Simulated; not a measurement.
# TaGe (doublet): PBE, BLYP, r2SCAN, B97M-V, PBE0, B3LYP over vertical spin and charge gaps, def2-QZVPP

How well do these functionals follow the top wave-function level for TaGe (doublet) over vertical spin and charge gaps?

Program: an electronic-structure code, Gaussian basis. Level of theory: def2-QZVPP, all electrons in the functionals. These are calculated values, not measurements.

To be run: PBE, BLYP, r2SCAN, B97M-V, PBE0, B3LYP, at charge 0, doublet; charge 0, quartet; charge 1, singlet; charge 1, triplet.

8 further runs of the same task are left out: 8 set aside as unsound or not needed.

## Step 1: What is computed

The geometry is a PBE0/def2-TZVP stationary point (not a proven minimum). No spin-orbit coupling is included. Elements past krypton take def2 core potentials. The filled d shell of Ge may be among the frozen orbitals whatever the setting's name suggests; the logs give the count.

2 atoms, charge 0, spin multiplicity 2.

Atoms are counted from 1 here; the program's logs count them from 0.

Bond lengths: Ta1–Ge2 2.421 Å.

No dispersion term is added; B97M-V holds VV10 nonlocal correlation. B3LYP takes the VWN-RPA correlation.

The geometry shown and the zero of energy belong to the point charge 0, doublet. The yardstick, RCCSD(T), and other wave-function levels (R restricted, U unrestricted, valence and pair active spaces) come from earlier runs.

## Step 2: PBE, charge 0, doublet

File in.yaml:

```yaml
crystal:
  periodic: [false, false, false]
  atoms:
    - {symbol: Ta, position_ang: [0.000000, 0.000000, 0.000000]}
    - {symbol: Ge, position_ang: [0.000000, 0.000000, 2.421200]}
basis:
  gaussian: {orbitals: "def2-QZVPP.json"}
magnetization: {spin_polarized: true, initial_magnetization: 1}
hamiltonian: {xc: {name: PBE}}
output: {orbitals: {seedname: orbitals}}
```

On the command line:

```console
dft run in.yaml --threads 2 --pin off --events-out ev --progress --plain --max-ram 15360MiB --backend cuda --devices 0, --max-vram 18GiB
```

The log of the run (excerpt; [...] marks lines left out):

```text
Functional definition: PBE
  name "PBE"
  cite "Perdew, Burke & Ernzerhof, Phys. Rev. Lett. 77, 3865 (1996) doi:10.1103/PhysRevLett.77.3865"
  parent pbe
[...]
891 factors; their error is unknown
[...]
mean field -58058.81523090 eV, -2133.6221060573 hartree, gradient 4.9e-6 eV, S^2 1.583910; 33 other end points of the search recorded, 0 dependent functions left out
reference -58058.81526133 eV, -2133.6221071753 hartree; 23, 22 occupied and 147, 148 virtual orbitals, 891 factors
Total energy: -58058.81526133 eV, -2133.6221071753 hartree
```

Wall time 31 s (1 × H100 (card shared with other runs) with 2 threads of AMD EPYC 7R13, shared host); peak host memory 0.88 GiB.

From the report: ⟨S²⟩ of the determinant 1.584 (pure doublet: 0.75). The determinant is far from a pure spin state, so its energy mixes those of several spin states (harmless only where they are near-degenerate, as at dissociation).

## Step 3: PBE, charge 0, quartet

Changes to in.yaml since step 2:

```diff
@@ -7,3 +7,3 @@
   gaussian: {orbitals: "def2-QZVPP.json"}
-magnetization: {spin_polarized: true, initial_magnetization: 1}
+magnetization: {spin_polarized: true, initial_magnetization: 3}
 hamiltonian: {xc: {name: PBE}}
```

Same command.

The log of the run (excerpt; [...] marks lines left out):

```text
Functional definition: PBE
  name "PBE"
  cite "Perdew, Burke & Ernzerhof, Phys. Rev. Lett. 77, 3865 (1996) doi:10.1103/PhysRevLett.77.3865"
  parent pbe
[...]
891 factors; their error is unknown
[...]
mean field -58058.97338069 eV, -2133.6279179549 hartree, gradient 4.3e-6 eV, S^2 3.800618; 10 other end points of the search recorded, 0 dependent functions left out
reference -58058.97341195 eV, -2133.6279191034 hartree; 24, 21 occupied and 146, 149 virtual orbitals, 891 factors
Total energy: -58058.97341195 eV, -2133.6279191034 hartree
```

It took 8.5 s on 1 × H100 (card shared with other runs) with 2 threads of AMD EPYC 7R13, shared host; peak host memory 0.85 GiB.

From the report: ⟨S²⟩ of the determinant 3.801 (pure quartet: 3.75).

From charge 0, doublet: -3.6 kcal/mol.

## Step 4: PBE, charge 1, singlet

Changes to in.yaml since step 3:

```diff
@@ -7,3 +7,4 @@
   gaussian: {orbitals: "def2-QZVPP.json"}
-magnetization: {spin_polarized: true, initial_magnetization: 3}
+total_charge: 1
+magnetization: {spin_polarized: true, initial_magnetization: 0}
 hamiltonian: {xc: {name: PBE}}
```

The command is unchanged.

The log of the run (excerpt; [...] marks lines left out):

```text
Functional definition: PBE
  name "PBE"
  cite "Perdew, Burke & Ernzerhof, Phys. Rev. Lett. 77, 3865 (1996) doi:10.1103/PhysRevLett.77.3865"
  parent pbe
[...]
891 factors; their error is unknown
[...]
mean field -58051.56924476 eV, -2133.3558209779 hartree, gradient 3.7e-6 eV, S^2 1.402656; 35 other end points of the search recorded, 0 dependent functions left out
reference -58051.56927899 eV, -2133.3558222358 hartree; 22, 22 occupied and 148, 148 virtual orbitals, 891 factors
Total energy: -58051.56927899 eV, -2133.3558222358 hartree
```

Wall time 58 s (1 × H100 (card shared with other runs) with 2 threads of AMD EPYC 7R13, shared host); peak host memory 0.86 GiB.

From the report: ⟨S²⟩ of the determinant 1.403 (pure singlet: 0.00). The determinant is far from a pure spin state, so its energy mixes those of several spin states (harmless only where they are near-degenerate, as at dissociation).

From charge 0, doublet: +167.1 kcal/mol.

## Step 5: PBE, charge 1, triplet

Changes to in.yaml since step 4:

```diff
@@ -8,3 +8,3 @@
 total_charge: 1
-magnetization: {spin_polarized: true, initial_magnetization: 0}
+magnetization: {spin_polarized: true, initial_magnetization: 2}
 hamiltonian: {xc: {name: PBE}}
```

Same command.

The log of the run (excerpt; [...] marks lines left out):

```text
Functional definition: PBE
  name "PBE"
  cite "Perdew, Burke & Ernzerhof, Phys. Rev. Lett. 77, 3865 (1996) doi:10.1103/PhysRevLett.77.3865"
  parent pbe
[...]
891 factors; their error is unknown
[...]
mean field -58051.68530648 eV, -2133.3600861676 hartree, gradient 9.1e-6 eV, S^2 2.607744; 29 other end points of the search recorded, 0 dependent functions left out
reference -58051.68534121 eV, -2133.3600874437 hartree; 23, 21 occupied and 147, 149 virtual orbitals, 891 factors
Total energy: -58051.68534121 eV, -2133.3600874437 hartree
```

Run time: 13 s. Hardware: 1 × H100 (card shared with other runs) with 2 threads of AMD EPYC 7R13, shared host; peak host memory 0.85 GiB.

From the report: ⟨S²⟩ of the determinant 2.608 (pure triplet: 2.00). The determinant is far from a pure spin state, so its energy mixes those of several spin states (harmless only where they are near-degenerate, as at dissociation).

From charge 0, doublet: +164.4 kcal/mol.

## Step 6: BLYP, charge 0, doublet

File in.yaml:

```yaml
crystal:
  periodic: [false, false, false]
  atoms:
    - {symbol: Ta, position_ang: [0.000000, 0.000000, 0.000000]}
    - {symbol: Ge, position_ang: [0.000000, 0.000000, 2.421200]}
basis:
  gaussian: {orbitals: "def2-QZVPP.json"}
magnetization: {spin_polarized: true, initial_magnetization: 1}
hamiltonian: {xc: {name: BLYP}}
```

Launched as before.

The log of the run (excerpt; [...] marks lines left out):

```text
Functional definition: BLYP
  name "BLYP"
  cite "Becke, Phys. Rev. A 38, 3098 (1988) doi:10.1103/PhysRevA.38.3098"
  cite "Lee, Yang & Parr, Phys. Rev. B 37, 785 (1988) doi:10.1103/PhysRevB.37.785"
[...]
891 factors; their error is unknown
[...]
mean field -58068.05948339 eV, -2133.9618260701 hartree, gradient 9.8e-6 eV, S^2 1.429700; 28 other end points of the search recorded, 0 dependent functions left out
reference -58068.05971245 eV, -2133.9618344881 hartree; 23, 22 occupied and 147, 148 virtual orbitals, 891 factors
Total energy: -58068.05971245 eV, -2133.9618344881 hartree
```

Wall time 21 s (1 × H100 (card shared with other runs) with 2 threads of AMD EPYC 7R13, shared host); peak host memory 0.88 GiB.

From the report: ⟨S²⟩ of the determinant 1.430 (pure doublet: 0.75). The determinant is far from a pure spin state, so its energy mixes those of several spin states (harmless only where they are near-degenerate, as at dissociation).

## Step 7: BLYP, charge 0, quartet

Changes to in.yaml since step 6:

```diff
@@ -7,3 +7,3 @@
   gaussian: {orbitals: "def2-QZVPP.json"}
-magnetization: {spin_polarized: true, initial_magnetization: 1}
+magnetization: {spin_polarized: true, initial_magnetization: 3}
 hamiltonian: {xc: {name: BLYP}}
```

Same command.

The log of the run (excerpt; [...] marks lines left out):

```text
Functional definition: BLYP
  name "BLYP"
  cite "Becke, Phys. Rev. A 38, 3098 (1988) doi:10.1103/PhysRevA.38.3098"
  cite "Lee, Yang & Parr, Phys. Rev. B 37, 785 (1988) doi:10.1103/PhysRevB.37.785"
[...]
891 factors; their error is unknown
[...]
mean field -58068.11041760 eV, -2133.9636978680 hartree, gradient 3.8e-6 eV, S^2 3.783887; 15 other end points of the search recorded, 0 dependent functions left out
reference -58068.11064887 eV, -2133.9637063670 hartree; 24, 21 occupied and 146, 149 virtual orbitals, 891 factors
Total energy: -58068.11064887 eV, -2133.9637063670 hartree
```

Wall time 8.5 s (1 × H100 (card shared with other runs) with 2 threads of AMD EPYC 7R13, shared host); peak host memory 0.85 GiB.

From the report: ⟨S²⟩ of the determinant 3.784 (pure quartet: 3.75).

From charge 0, doublet: -1.2 kcal/mol.

## Step 8: BLYP, charge 1, singlet

Changes to in.yaml since step 7:

```diff
@@ -7,3 +7,4 @@
   gaussian: {orbitals: "def2-QZVPP.json"}
-magnetization: {spin_polarized: true, initial_magnetization: 3}
+total_charge: 1
+magnetization: {spin_polarized: true, initial_magnetization: 0}
 hamiltonian: {xc: {name: BLYP}}
```

Launched as before.

The log of the run (excerpt; [...] marks lines left out):

```text
Functional definition: BLYP
  name "BLYP"
  cite "Becke, Phys. Rev. A 38, 3098 (1988) doi:10.1103/PhysRevA.38.3098"
  cite "Lee, Yang & Parr, Phys. Rev. B 37, 785 (1988) doi:10.1103/PhysRevB.37.785"
[...]
891 factors; their error is unknown
[...]
mean field -58060.94288181 eV, -2133.7002957860 hartree, gradient 7.0e-6 eV, S^2 1.353957; 27 other end points of the search recorded, 0 dependent functions left out
reference -58060.94313024 eV, -2133.7003049155 hartree; 22, 22 occupied and 148, 148 virtual orbitals, 891 factors
Total energy: -58060.94313024 eV, -2133.7003049155 hartree
```

It took 50 s on 1 × H100 (card shared with other runs) with 2 threads of AMD EPYC 7R13, shared host; peak host memory 0.87 GiB.

From the report: ⟨S²⟩ of the determinant 1.354 (pure singlet: 0.00). The determinant is far from a pure spin state, so its energy mixes those of several spin states (harmless only where they are near-degenerate, as at dissociation).

From charge 0, doublet: +164.1 kcal/mol.

## Step 9: BLYP, charge 1, triplet

Changes to in.yaml since step 8:

```diff
@@ -8,3 +8,3 @@
 total_charge: 1
-magnetization: {spin_polarized: true, initial_magnetization: 0}
+magnetization: {spin_polarized: true, initial_magnetization: 2}
 hamiltonian: {xc: {name: BLYP}}
```

Launched as before.

The log of the run (excerpt; [...] marks lines left out):

```text
Functional definition: BLYP
  name "BLYP"
  cite "Becke, Phys. Rev. A 38, 3098 (1988) doi:10.1103/PhysRevA.38.3098"
  cite "Lee, Yang & Parr, Phys. Rev. B 37, 785 (1988) doi:10.1103/PhysRevB.37.785"
[...]
891 factors; their error is unknown
[...]
mean field -58060.99738038 eV, -2133.7022985715 hartree, gradient 2.4e-6 eV, S^2 2.558509; 25 other end points of the search recorded, 0 dependent functions left out
reference -58060.99762986 eV, -2133.7023077396 hartree; 23, 21 occupied and 147, 149 virtual orbitals, 891 factors
Total energy: -58060.99762986 eV, -2133.7023077396 hartree
```

Wall time 12 s (1 × H100 (card shared with other runs) with 2 threads of AMD EPYC 7R13, shared host); peak host memory 0.87 GiB.

From the report: ⟨S²⟩ of the determinant 2.559 (pure triplet: 2.00). The determinant is far from a pure spin state, so its energy mixes those of several spin states (harmless only where they are near-degenerate, as at dissociation).

From charge 0, doublet: +162.9 kcal/mol.

## Step 10: r2SCAN, charge 0, doublet

File in.yaml:

```yaml
crystal:
  periodic: [false, false, false]
  atoms:
    - {symbol: Ta, position_ang: [0.000000, 0.000000, 0.000000]}
    - {symbol: Ge, position_ang: [0.000000, 0.000000, 2.421200]}
basis:
  gaussian: {orbitals: "def2-QZVPP.json"}
magnetization: {spin_polarized: true, initial_magnetization: 1}
hamiltonian: {xc: {name: r2SCAN}}
```

Same command.

The log of the run (excerpt; [...] marks lines left out):

```text
Functional definition: r2SCAN
  name "r2SCAN"
  cite "Furness, Kaplan, Ning, Perdew & Sun, J. Phys. Chem. Lett. 11, 8208 (2020) doi:10.1021/acs.jpclett.0c02405"
  cite "Furness, Kaplan, Ning, Perdew & Sun, J. Phys. Chem. Lett. 11, 9248 (2020) doi:10.1021/acs.jpclett.0c03077"
  parent r2scan
[...]
891 factors; their error is unknown
[...]
mean field -58066.79509834 eV, -2133.9153607768 hartree, gradient 2.4e-6 eV, S^2 2.181832; 43 other end points of the search recorded, 0 dependent functions left out
reference -58066.79511687 eV, -2133.9153614577 hartree; 23, 22 occupied and 147, 148 virtual orbitals, 891 factors
Total energy: -58066.79511687 eV, -2133.9153614577 hartree
```

Wall time 42 s (1 × H100 (card shared with other runs) with 2 threads of AMD EPYC 7R13, shared host); peak host memory 0.89 GiB.

From the report: ⟨S²⟩ of the determinant 2.182 (pure doublet: 0.75). The determinant is far from a pure spin state, so its energy mixes those of several spin states (harmless only where they are near-degenerate, as at dissociation).

## Step 11: r2SCAN, charge 0, quartet

Changes to in.yaml since step 10:

```diff
@@ -7,3 +7,3 @@
   gaussian: {orbitals: "def2-QZVPP.json"}
-magnetization: {spin_polarized: true, initial_magnetization: 1}
+magnetization: {spin_polarized: true, initial_magnetization: 3}
 hamiltonian: {xc: {name: r2SCAN}}
```

The command is unchanged.

The log of the run (excerpt; [...] marks lines left out):

```text
Functional definition: r2SCAN
  name "r2SCAN"
  cite "Furness, Kaplan, Ning, Perdew & Sun, J. Phys. Chem. Lett. 11, 8208 (2020) doi:10.1021/acs.jpclett.0c02405"
  cite "Furness, Kaplan, Ning, Perdew & Sun, J. Phys. Chem. Lett. 11, 9248 (2020) doi:10.1021/acs.jpclett.0c03077"
  parent r2scan
[...]
891 factors; their error is unknown
[...]
mean field -58066.92204310 eV, -2133.9200259106 hartree, gradient 3.3e-6 eV, S^2 3.890451; 21 other end points of the search recorded, 0 dependent functions left out
reference -58066.92206196 eV, -2133.9200266035 hartree; 24, 21 occupied and 146, 149 virtual orbitals, 891 factors
Total energy: -58066.92206196 eV, -2133.9200266035 hartree
```

Run time: 15 s. Hardware: 1 × H100 (card shared with other runs) with 2 threads of AMD EPYC 7R13, shared host; peak host memory 0.9 GiB.

From the report: ⟨S²⟩ of the determinant 3.890 (pure quartet: 3.75).

From charge 0, doublet: -2.9 kcal/mol.

## Step 12: r2SCAN, charge 1, singlet

Changes to in.yaml since step 11:

```diff
@@ -7,3 +7,4 @@
   gaussian: {orbitals: "def2-QZVPP.json"}
-magnetization: {spin_polarized: true, initial_magnetization: 3}
+total_charge: 1
+magnetization: {spin_polarized: true, initial_magnetization: 0}
 hamiltonian: {xc: {name: r2SCAN}}
```

Launched as before.

The log of the run (excerpt; [...] marks lines left out):

```text
Functional definition: r2SCAN
  name "r2SCAN"
  cite "Furness, Kaplan, Ning, Perdew & Sun, J. Phys. Chem. Lett. 11, 8208 (2020) doi:10.1021/acs.jpclett.0c02405"
  cite "Furness, Kaplan, Ning, Perdew & Sun, J. Phys. Chem. Lett. 11, 9248 (2020) doi:10.1021/acs.jpclett.0c03077"
  parent r2scan
[...]
891 factors; their error is unknown
[...]
mean field -58059.57204129 eV, -2133.6499183259 hartree, gradient 5.2e-6 eV, S^2 1.640815; 29 other end points of the search recorded, 0 dependent functions left out
reference -58059.57205651 eV, -2133.6499188855 hartree; 22, 22 occupied and 148, 148 virtual orbitals, 891 factors
Total energy: -58059.57205651 eV, -2133.6499188855 hartree
```

Wall time 34 s (1 × H100 (card shared with other runs) with 2 threads of AMD EPYC 7R13, shared host); peak host memory 0.9 GiB.

From the report: ⟨S²⟩ of the determinant 1.641 (pure singlet: 0.00). The determinant is far from a pure spin state, so its energy mixes those of several spin states (harmless only where they are near-degenerate, as at dissociation).

From charge 0, doublet: +166.6 kcal/mol.

## Step 13: r2SCAN, charge 1, triplet

Changes to in.yaml since step 12:

```diff
@@ -8,3 +8,3 @@
 total_charge: 1
-magnetization: {spin_polarized: true, initial_magnetization: 0}
+magnetization: {spin_polarized: true, initial_magnetization: 2}
 hamiltonian: {xc: {name: r2SCAN}}
```

Same command.

The log of the run (excerpt; [...] marks lines left out):

```text
Functional definition: r2SCAN
  name "r2SCAN"
  cite "Furness, Kaplan, Ning, Perdew & Sun, J. Phys. Chem. Lett. 11, 8208 (2020) doi:10.1021/acs.jpclett.0c02405"
  cite "Furness, Kaplan, Ning, Perdew & Sun, J. Phys. Chem. Lett. 11, 9248 (2020) doi:10.1021/acs.jpclett.0c03077"
  parent r2scan
[...]
891 factors; their error is unknown
[...]
mean field -58059.66938183 eV, -2133.6534955250 hartree, gradient 2.0e-6 eV, S^2 3.136437; 25 other end points of the search recorded, 0 dependent functions left out
reference -58059.66939692 eV, -2133.6534960795 hartree; 23, 21 occupied and 147, 149 virtual orbitals, 891 factors
Total energy: -58059.66939692 eV, -2133.6534960795 hartree
```

Wall time 26 s (1 × H100 (card shared with other runs) with 2 threads of AMD EPYC 7R13, shared host); peak host memory 0.88 GiB.

From the report: ⟨S²⟩ of the determinant 3.136 (pure triplet: 2.00). The determinant is far from a pure spin state, so its energy mixes those of several spin states (harmless only where they are near-degenerate, as at dissociation).

From charge 0, doublet: +164.3 kcal/mol.

## Step 14: B97M-V, charge 0, doublet

File in.yaml:

```yaml
crystal:
  periodic: [false, false, false]
  atoms:
    - {symbol: Ta, position_ang: [0.000000, 0.000000, 0.000000]}
    - {symbol: Ge, position_ang: [0.000000, 0.000000, 2.421200]}
basis:
  gaussian: {orbitals: "def2-QZVPP.json"}
magnetization: {spin_polarized: true, initial_magnetization: 1}
hamiltonian: {xc: {name: B97M-V}}
```

Launched as before.

The log of the run (excerpt; [...] marks lines left out):

```text
Functional definition: B97M-V
  name "B97M-V"
  cite "Mardirossian & Head-Gordon, J. Chem. Phys. 142, 074111 (2015) doi:10.1063/1.4907719"
  cite "Becke, J. Chem. Phys. 107, 8554 (1997) doi:10.1063/1.475007"
  cite "Vydrov & Van Voorhis, J. Chem. Phys. 133, 244103 (2010) doi:10.1063/1.3521275"
  # Of w^i u^j: cxij and so on, Table III.
[...]
  gx(w, u) = cx00 + cx01*u + cx02*u^2 + (cx10 + cx11*u)*w
  gss(w, u) = css00 + css02*u^2 + css10*w + (css32*w^3 + css42*w^4)*u^2
  gos(w, u) = cos00 + cos01*u + cos03*u^3 + cos10*w + cos32*w^3*u^2
[...]
      + integral(e_c_pw_mod_opposite_spin*gos(b97_w_opposite, b97_u_opposite)) + vv10(b, c)
891 factors; their error is unknown
[...]
mean field -58055.28275515 eV, -2133.4922899677 hartree, gradient 9.1e-6 eV, S^2 1.904997; 27 other end points of the search recorded, 0 dependent functions left out
reference -58055.28280083 eV, -2133.4922916463 hartree; 23, 22 occupied and 147, 148 virtual orbitals, 891 factors
Total energy: -58055.28280083 eV, -2133.4922916463 hartree
```

Wall time 34 s (1 × H100 (card shared with other runs) with 2 threads of AMD EPYC 7R13, shared host); peak host memory 0.99 GiB.

From the report: ⟨S²⟩ of the determinant 1.905 (pure doublet: 0.75). The determinant is far from a pure spin state, so its energy mixes those of several spin states (harmless only where they are near-degenerate, as at dissociation).

## Step 15: B97M-V, charge 0, quartet

Changes to in.yaml since step 14:

```diff
@@ -7,3 +7,3 @@
   gaussian: {orbitals: "def2-QZVPP.json"}
-magnetization: {spin_polarized: true, initial_magnetization: 1}
+magnetization: {spin_polarized: true, initial_magnetization: 3}
 hamiltonian: {xc: {name: B97M-V}}
```

The command is unchanged.

The log of the run (excerpt; [...] marks lines left out):

```text
Functional definition: B97M-V
  name "B97M-V"
  cite "Mardirossian & Head-Gordon, J. Chem. Phys. 142, 074111 (2015) doi:10.1063/1.4907719"
  cite "Becke, J. Chem. Phys. 107, 8554 (1997) doi:10.1063/1.475007"
  cite "Vydrov & Van Voorhis, J. Chem. Phys. 133, 244103 (2010) doi:10.1063/1.3521275"
  # Of w^i u^j: cxij and so on, Table III.
[...]
  gx(w, u) = cx00 + cx01*u + cx02*u^2 + (cx10 + cx11*u)*w
  gss(w, u) = css00 + css02*u^2 + css10*w + (css32*w^3 + css42*w^4)*u^2
  gos(w, u) = cos00 + cos01*u + cos03*u^3 + cos10*w + cos32*w^3*u^2
[...]
      + integral(e_c_pw_mod_opposite_spin*gos(b97_w_opposite, b97_u_opposite)) + vv10(b, c)
891 factors; their error is unknown
[...]
mean field -58055.60141010 eV, -2133.5040003213 hartree, gradient 3.6e-6 eV, S^2 3.909464; 17 other end points of the search recorded, 0 dependent functions left out
reference -58055.60145591 eV, -2133.5040020047 hartree; 24, 21 occupied and 146, 149 virtual orbitals, 891 factors
Total energy: -58055.60145591 eV, -2133.5040020047 hartree
```

It took 15 s on 1 × H100 (card shared with other runs) with 2 threads of AMD EPYC 7R13, shared host; peak host memory 0.99 GiB.

From the report: ⟨S²⟩ of the determinant 3.909 (pure quartet: 3.75).

From charge 0, doublet: -7.3 kcal/mol.

(Part 1 of 2 ends here.)
